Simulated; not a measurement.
**Ta3Ru under changes of volume**

One of the cells (16.666 Å³/atom); the others are scaled copies at fixed shape and fractional positions:

```xyz
4
Lattice="0.0000 3.2183 3.2183 3.2183 0.0000 3.2183 3.2183 3.2183 0.0000" Properties=species:S:1:pos:R:3 pbc="T T T"
Ta    3.2183    3.2183    3.2183
Ta    4.8274    4.8274    4.8274
Ta    1.6091    1.6091    1.6091
Ru    0.0000    0.0000    0.0000
```

The cell comes from a database or a generator and needn't be the stable form of this composition.

| Property | Result |
| --- | --- |
| Program | unnamed code |
| Functional | PBEsol |
| Potentials or basis | built-in PAW |
| Cutoff | 420 eV (not typed: the program's choice for these potentials) |
| k mesh | 7 × 7 × 7 |
| Occupations | fermi-dirac, width 0.05 eV |
| Spin | no spin polarisation |

| volume (Å³/atom) | energy over the lowest point (meV/atom) | pressure (GPa) |
| --- | --- | --- |
| 15.667 | 20.78 | 10.7 |
| 16.000 | 4.63 | 4.9 |
| 16.333 | 0.00 | -0.3 |
| 16.666 | 5.71 | -5.0 |
| 17.000 | 20.71 | -9.2 |
| 17.333 | 44.05 | -13.0 |
| 17.666 | ? | ? |

Problem. What does the run at 17.666 Å³/atom give?

Solution. Energy over the lowest point 74.87 meV/atom; pressure -16.4 GPa.

Worked out: A Birch-Murnaghan fit of order 3 (a polynomial in V^(-2/3)) to the other rows has its minimum at 16.31 Å³/atom with B0 = V·E''(V) = 245 GPa and B' = 4.3. It gives 74.85 meV/atom at 17.666 Å³/atom, against the run's 74.87, and -dE/dV = -16.5 GPa, against -16.4.

Energies are extrapolated to zero smearing.

Caveats: the PAW data sets come from PBE, with cores solved anew for the run's functional, which leaves a small shift of forces and pressure.

Time and hardware: 7 timed runs behind this (PBEsol single point; inputs of 4 atoms) took 1.8 to 2.2 s of wall time each (median 1.8 s), on one thread of Intel Xeon at 2.3 GHz. Launch command: `dft run input.yaml --threads 1 --pin off --max-ram 3584MiB --backend cpu --events-out ev --progress --plain --runs-dir out`. The hosts were shared, and the program was a development build.
